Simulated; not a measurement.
**The series with 11 electrons, Sm⁵¹⁺ to Bh⁹⁶⁺**

An exercise on one series of results from a longer session: the logs are not shown, and one member is left open.

Method: scalar-relativistic Kohn-Sham, BLYP, spin-polarised, spherical densities, finite nucleus; open shells are filled with parallel spins first. Code: a radial shooting solver on a logarithmic mesh, Libxc functionals.

## The system

| Item | Value |
| --- | --- |
| electrons | 11 |
| ions | Sm⁵¹⁺, Ho⁵⁶⁺, Hf⁶¹⁺, Ir⁶⁶⁺, Pb⁷¹⁺, Fr⁷⁶⁺, U⁸¹⁺, Bk⁸⁶⁺, No⁹¹⁺, Bh⁹⁶⁺ |
| configuration | NIST ground configuration of each |

Set-up of the first run:

The run's settings:

```text
Z 62
configuration [Ne] 3s1 3p0 4s0 3d0
relativity scalar-relativistic
functional b88,lyp
spin polarised
nucleus finite rms 5.0819 fm
c 137.035999084
```

Among the steps run: Sm⁵¹⁺, [Ne] 3s1; Ho⁵⁶⁺, [Ne] 3s1; Hf⁶¹⁺, [Ne] 3s1; Ir⁶⁶⁺, [Ne] 3s1; Pb⁷¹⁺, [Ne] 3s1; Fr⁷⁶⁺, [Ne] 3s1; U⁸¹⁺, [Ne] 3s1; Bk⁸⁶⁺, [Ne] 3s1; No⁹¹⁺, [Ne] 3s1; Bh⁹⁶⁺, [Ne] 3s1.

One of the session's tables, all rows but one given; the rest of the session is left out.

| ion | E (hartree) | ε(3p up, empty) (eV) | ε(3p down, empty) (eV) | ε(3d up, empty) (eV) | ε(3d down, empty) (eV) |
| --- | --- | --- | --- | --- | --- |
| Sm⁵¹⁺ | -7675.4053 | -4390.0 | -4370.2 | -4161.5 | -4145.7 |
| Ho⁵⁶⁺ | -9092.7936 | -5278.0 | -5256.1 | -5003.4 | -4986.0 |
| Hf⁶¹⁺ | -10653.7786 | -6254.2 | -6230.3 | -5924.6 | -5905.4 |
| Ir⁶⁶⁺ | -12367.3998 | -7321.2 | -7295.2 | -6925.9 | -6904.8 |
| Pb⁷¹⁺ | -14244.2893 | -8481.5 | -8453.3 | -8008.0 | -7985.0 |
| Fr⁷⁶⁺ | -16297.1306 | -9738.0 | -9707.7 | -9171.8 | -9146.7 |
| U⁸¹⁺ | ? | ? | ? | ? | ? |
| Bk⁸⁶⁺ | -20998.5204 | -12552.7 | -12518.2 | -11747.9 | -11718.6 |
| No⁹¹⁺ | -23690.1246 | -14118.3 | -14081.7 | -13162.4 | -13130.8 |
| Bh⁹⁶⁺ | -26647.5890 | -15794.9 | -15756.4 | -14662.5 | -14628.6 |

Q: Estimate the row for U⁸¹⁺ from the others.

The run gave: E (hartree): -18541.7174; ε(3p up, empty) (eV): -11093.9; ε(3p down, empty) (eV): -11061.4; ε(3d up, empty) (eV): -10418.1; ε(3d down, empty) (eV): -10390.9. In the column «E (hartree)» it lies between Bk⁸⁶⁺ (-20998.5204) and Fr⁷⁶⁺ (-16297.1306).

From Sm⁵¹⁺ to Bh⁹⁶⁺ the 4s up level deepens by a factor 3.82 and shrinks by a factor 2.04. The order of these tabulated levels, which need not hold every outer shell, does not change along the series.

Timing: 10 timed runs behind this needed 0.11 to 0.12 s of wall time each (median 0.12 s), on one thread (processor not recorded).
